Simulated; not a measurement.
# C4H11In: one molecule under many settings, part 2 of 2

Gaussian basis; the settings change from run to run.

## 7. PBE-QIDH/def2-SVPD

in.yaml reads:

```yaml
crystal:
  periodic: [false, false, false]
  atoms:
    - {symbol: C, position_ang: [0.145945, 0.911005, -1.259997]}
    - {symbol: C, position_ang: [0.029713, -0.011586, -0.055830]}
    - {symbol: C, position_ang: [1.379503, -0.114269, 0.645626]}
    - {symbol: C, position_ang: [-0.412094, -1.398226, -0.505233]}
    - {symbol: In, position_ang: [-1.417172, 0.771574, 1.396058]}
    - {symbol: H, position_ang: [0.466033, 1.918427, -0.979655]}
    - {symbol: H, position_ang: [0.888560, 0.517848, -1.970489]}
    - {symbol: H, position_ang: [-0.799728, 1.005645, -1.801554]}
    - {symbol: H, position_ang: [1.345852, -0.774835, 1.517462]}
    - {symbol: H, position_ang: [1.755218, 0.860221, 0.974224]}
    - {symbol: H, position_ang: [2.131743, -0.528504, -0.042795]}
    - {symbol: H, position_ang: [-0.507948, -2.094073, 0.333242]}
    - {symbol: H, position_ang: [0.327821, -1.824662, -1.199388]}
    - {symbol: H, position_ang: [-1.369636, -1.378828, -1.035250]}
    - {symbol: H, position_ang: [-2.064897, 2.374383, 1.257242]}
    - {symbol: H, position_ang: [-1.898921, -0.234120, 2.726327]}
basis:
  gaussian: {orbitals: def2-SVPD}
hamiltonian: {xc: {name: PBE-QIDH}}
output: {forces: true}
```

Launch:

```
> dft run in.yaml --threads 4 --pin off --events-out ev --progress --plain --max-ram 11315MiB
```

Log:

```text
Functional definition: PBE-QIDH
  name "PBE-QIDH"
  cite "Brémond, Sancho-García, Pérez-Jiménez & Adamo, J. Chem. Phys. 141, 031101 (2014) doi:10.1063/1.4890314"
  cite "Perdew, Burke & Ernzerhof, Phys. Rev. Lett. 77, 3865 (1996) doi:10.1103/PhysRevLett.77.3865"
  parameter a = 3^(-1/3)
  parameter c = 1/3
  exchange = (1 - a)*pbe_x + a*exact_x
  correlation = (1 - c)*pbe_c + c*(mp2_os + mp2_ss)
2103 factors; integrals over basis functions are off by at most 1.0e-3 eV
mean field evaluation 1: about -9470.9799 eV, gradient 4.2e1 eV
mean field evaluation 2: about -9471.1950 eV, gradient 4.2e1 eV
mean field evaluation 4: about -9475.7405 eV, gradient 4.6e0 eV
mean field evaluation 8: about -9475.7988 eV, gradient 1.9e-1 eV
mean field evaluation 16: about -9475.7990 eV, gradient 6.5e-5 eV
mean field -9475.79902181 eV, -348.2291911243 hartree, gradient 3.3e-6 eV, S^2 0.000000; 0 other end points of the search recorded, 0 dependent functions left out
8 core orbitals not correlated: weight in the atoms' cores, before any rotation towards them, 1.000 or more for the frozen orbitals, at most 0.000 for the correlated occupied ones
reference -9475.79904095 eV, -348.2291918275 hartree; 20, 20 occupied and 172, 172 virtual orbitals, 2103 factors
second order -22.32817518 eV of doubles, -0.00000000 eV of singles
the calculation of the forces begins
Total energy: -9483.24176601 eV, -348.5027069286 hartree
Atom 0 at     0.145945     0.911005    -1.259997 Å, force     0.011371    -0.055369     0.043063 eV/Å
Atom 1 at     0.029713    -0.011586    -0.055830 Å, force    -0.046430     0.027642     0.043527 eV/Å
Atom 2 at     1.379503    -0.114269     0.645626 Å, force    -0.041234    -0.010411    -0.061112 eV/Å
Atom 3 at    -0.412094    -1.398226    -0.505233 Å, force     0.044990     0.057380     0.000881 eV/Å
Atom 4 at    -1.417172     0.771574     1.396058 Å, force    -0.027825     0.016484     0.020046 eV/Å
Atom 5 at     0.466033     1.918427    -0.979655 Å, force     0.025818     0.088989     0.027442 eV/Å
Atom 6 at     0.888560     0.517848    -1.970489 Å, force     0.056515    -0.027868    -0.054189 eV/Å
Atom 7 at    -0.799728     1.005645    -1.801554 Å, force    -0.085719     0.009481    -0.042926 eV/Å
Atom 8 at     1.345852    -0.774835     1.517462 Å, force    -0.005285    -0.056331     0.080635 eV/Å
Atom 9 at     1.755218     0.860221     0.974224 Å, force     0.028235     0.086048     0.032400 eV/Å
Atom 10 at     2.131743    -0.528504    -0.042795 Å, force     0.058558    -0.032320    -0.050730 eV/Å
Atom 11 at    -0.507948    -2.094073     0.333242 Å, force    -0.011116    -0.061264     0.076380 eV/Å
Atom 12 at     0.327821    -1.824662    -1.199388 Å, force     0.055961    -0.034331    -0.051249 eV/Å
Atom 13 at    -1.369636    -1.378828    -1.035250 Å, force    -0.086137     0.004346    -0.040843 eV/Å
Atom 14 at    -2.064897     2.374383     1.257242 Å, force     0.012713    -0.028409     0.000378 eV/Å
Atom 15 at    -1.898921    -0.234120     2.726327 Å, force     0.009585     0.015933    -0.023702 eV/Å
Dipole moment:     0.094427    -0.048272    -0.101118 e Å
```

Run time: 20 s. Hardware: 4 threads of Arm Neoverse V1, shared host; peak memory 0.83 GiB.

Largest force 0.099 eV/Å, dipole 0.70 D.

## 8. MP2/x2c-TZVPPall

Set apart from the defaults: charge -1, multiplicity 2, atoms shaken by 0.03 Å.

in.yaml reads:

```yaml
crystal:
  periodic: [false, false, false]
  atoms:
    - {symbol: C, position_ang: [0.193973, 0.883195, -1.241441]}
    - {symbol: C, position_ang: [0.040688, 0.038599, -0.074840]}
    - {symbol: C, position_ang: [1.342767, -0.122519, 0.664007]}
    - {symbol: C, position_ang: [-0.471782, -1.417242, -0.479693]}
    - {symbol: In, position_ang: [-1.411184, 0.724826, 1.446975]}
    - {symbol: H, position_ang: [0.488705, 1.879738, -0.945455]}
    - {symbol: H, position_ang: [0.936227, 0.475625, -1.944122]}
    - {symbol: H, position_ang: [-0.785948, 1.035778, -1.820867]}
    - {symbol: H, position_ang: [1.332594, -0.721927, 1.546862]}
    - {symbol: H, position_ang: [1.802624, 0.869358, 1.009073]}
    - {symbol: H, position_ang: [2.121153, -0.526913, -0.043772]}
    - {symbol: H, position_ang: [-0.513963, -2.093288, 0.358743]}
    - {symbol: H, position_ang: [0.357366, -1.789970, -1.255816]}
    - {symbol: H, position_ang: [-1.343801, -1.406953, -1.061094]}
    - {symbol: H, position_ang: [-2.047823, 2.338763, 1.236285]}
    - {symbol: H, position_ang: [-1.921331, -0.236946, 2.722540]}
basis:
  gaussian: {orbitals: x2c-TZVPPall}
total_charge: -1
magnetization: {spin_polarized: true, initial_magnetization: 1}
hamiltonian: {xc: {name: HF}}
correlation: {method: mp2}
output: {forces: true}
```

Same command.

Log:

```text
Functional definition: HF
  name "HF"
  cite "Fock, Z. Phys. 61, 126 (1930) doi:10.1007/BF01340294"
  parent pbe
  exchange = exact_x
  correlation = 0
2174 factors; integrals over basis functions are off by at most 9.8e-4 eV
mean field evaluation 1: about -164251.9839 eV, gradient 2.0e1 eV
mean field evaluation 2: about -164251.9892 eV, gradient 2.0e1 eV
mean field evaluation 4: about -164255.1828 eV, gradient 2.5e0 eV
mean field evaluation 8: about -164255.2301 eV, gradient 1.9e-1 eV
mean field -164255.23145206 eV, -6036.2684196684 hartree, gradient 1.9e-6 eV, S^2 0.769688; 0 other end points of the search recorded, 0 dependent functions left out
22 core orbitals not correlated: weight in the atoms' cores, before any rotation towards them, 1.000 or more for the frozen orbitals, at most 0.000 for the correlated occupied ones
reference -164255.23145206 eV, -6036.2684196684 hartree; 21, 20 occupied and 295, 296 virtual orbitals, 2174 factors
second order -28.93685894 eV of doubles, -0.00000000 eV of singles
the calculation of the forces begins
mean field evaluation 16: about -164255.2315 eV, gradient 1.9e-6 eV
Total energy: -164284.16831100 eV, -6037.3318296204 hartree
Relativity: scalar
Atom 0 at     0.193973     0.883195    -1.241441 Å, force    -1.483346     1.147887    -2.080527 eV/Å
Atom 1 at     0.040688     0.038599    -0.074840 Å, force    -1.715183    -2.644361     2.161090 eV/Å
Atom 2 at     1.342767    -0.122519     0.664007 Å, force     2.101713     1.659456    -0.884582 eV/Å
Atom 3 at    -0.471782    -1.417242    -0.479693 Å, force     4.025700     1.134654    -1.354395 eV/Å
Atom 4 at    -1.411184     0.724826     1.446975 Å, force    -0.238144     0.962507    -0.390535 eV/Å
Atom 5 at     0.488705     1.879738    -0.945455 Å, force     0.316840     0.383270    -0.018765 eV/Å
Atom 6 at     0.936227     0.475625    -1.944122 Å, force     0.112487     0.016629    -0.099973 eV/Å
Atom 7 at    -0.785948     1.035778    -1.820867 Å, force     1.308506    -0.388121     0.769757 eV/Å
Atom 8 at     1.332594    -0.721927     1.546862 Å, force    -0.306896    -0.647159     0.489596 eV/Å
Atom 9 at     1.802624     0.869358     1.009073 Å, force    -0.886445    -1.101957    -0.520698 eV/Å
Atom 10 at     2.121153    -0.526913    -0.043772 Å, force    -0.315311    -0.097525     0.389588 eV/Å
Atom 11 at    -0.513963    -2.093288     0.358743 Å, force    -0.116610    -0.185459     0.182887 eV/Å
Atom 12 at     0.357366    -1.789970    -1.255816 Å, force    -1.297165     0.190370     1.479871 eV/Å
Atom 13 at    -1.343801    -1.406953    -1.061094 Å, force    -1.518457     0.152321    -0.413603 eV/Å
Atom 14 at    -2.047823     2.338763     1.236285 Å, force     0.077197    -0.222360     0.011123 eV/Å
Atom 15 at    -1.921331    -0.236946     2.722540 Å, force    -0.064887    -0.360153     0.279166 eV/Å
Dipole moment:     0.464545    -0.299845    -0.419899 e Å
```

Run time: 80 s. Hardware: 4 threads of Arm Neoverse V1, shared host; peak memory 2 GiB.

Largest force 4.396 eV/Å, ⟨S²⟩ 0.770.

## 9. The runs in one table

| level | charge | multiplicity | geometry | functions | energy (eV) | time |
| --- | --- | --- | --- | --- | --- | --- |
| BLYP/STO-3G | 0 | 1 | relaxed | 58 | -158961.487 | 0.95 s |
| HF/def2-TZVP | 0 | 1 | shaken | 240 | -9446.014 | 1.6 s |
| B2PLYP/ANO-RCC-VTZP | 0 | 1 | relaxed | 342 | -164338.759 | 43 s |
| LC-wPBE/def2-SVPD | 0 | 1 | relaxed | 200 | -9497.473 | 16 s |
| CAM-B3LYP/def2-mTZVPP | 0 | 1 | shaken | 167 | -9498.185 | 4.7 s |
| PBE-QIDH/def2-SVPD | 0 | 1 | relaxed | 200 | -9483.242 | 20 s |
| MP2/x2c-TZVPPall | -1 | 2 | shaken | 338 | -164284.168 | 80 s |

## 10. Outcome

The summary covers parts 1 to 2.

| quantity | value |
| --- | --- |
| runs | 7 |
| quickest | BLYP/STO-3G, 0.95 s |
| slowest | MP2/x2c-TZVPPall, 80 s |
| spread of total energies, same state and geometry | 154855.5 eV |

In words: Run time spans a factor of 84, from BLYP/STO-3G to MP2/x2c-TZVPPall. The jobs differ in tasks and options as well as level. Total energies at one charge and spin differ by 154856 eV between levels, so only differences within one level mean anything. Some of these runs are scalar-relativistic and others not, which shifts the totals of all-electron atoms past neon by several eV an atom and more; core potentials, where a basis has them, take the core out of the total altogether. At the PBE0-D4/def2-TZVP geometry and in the same state, the sound runs without point charges leave forces up to 0.10 eV/Å (PBE-QIDH/def2-SVPD), against 4.1 eV/Å where the atoms were moved.
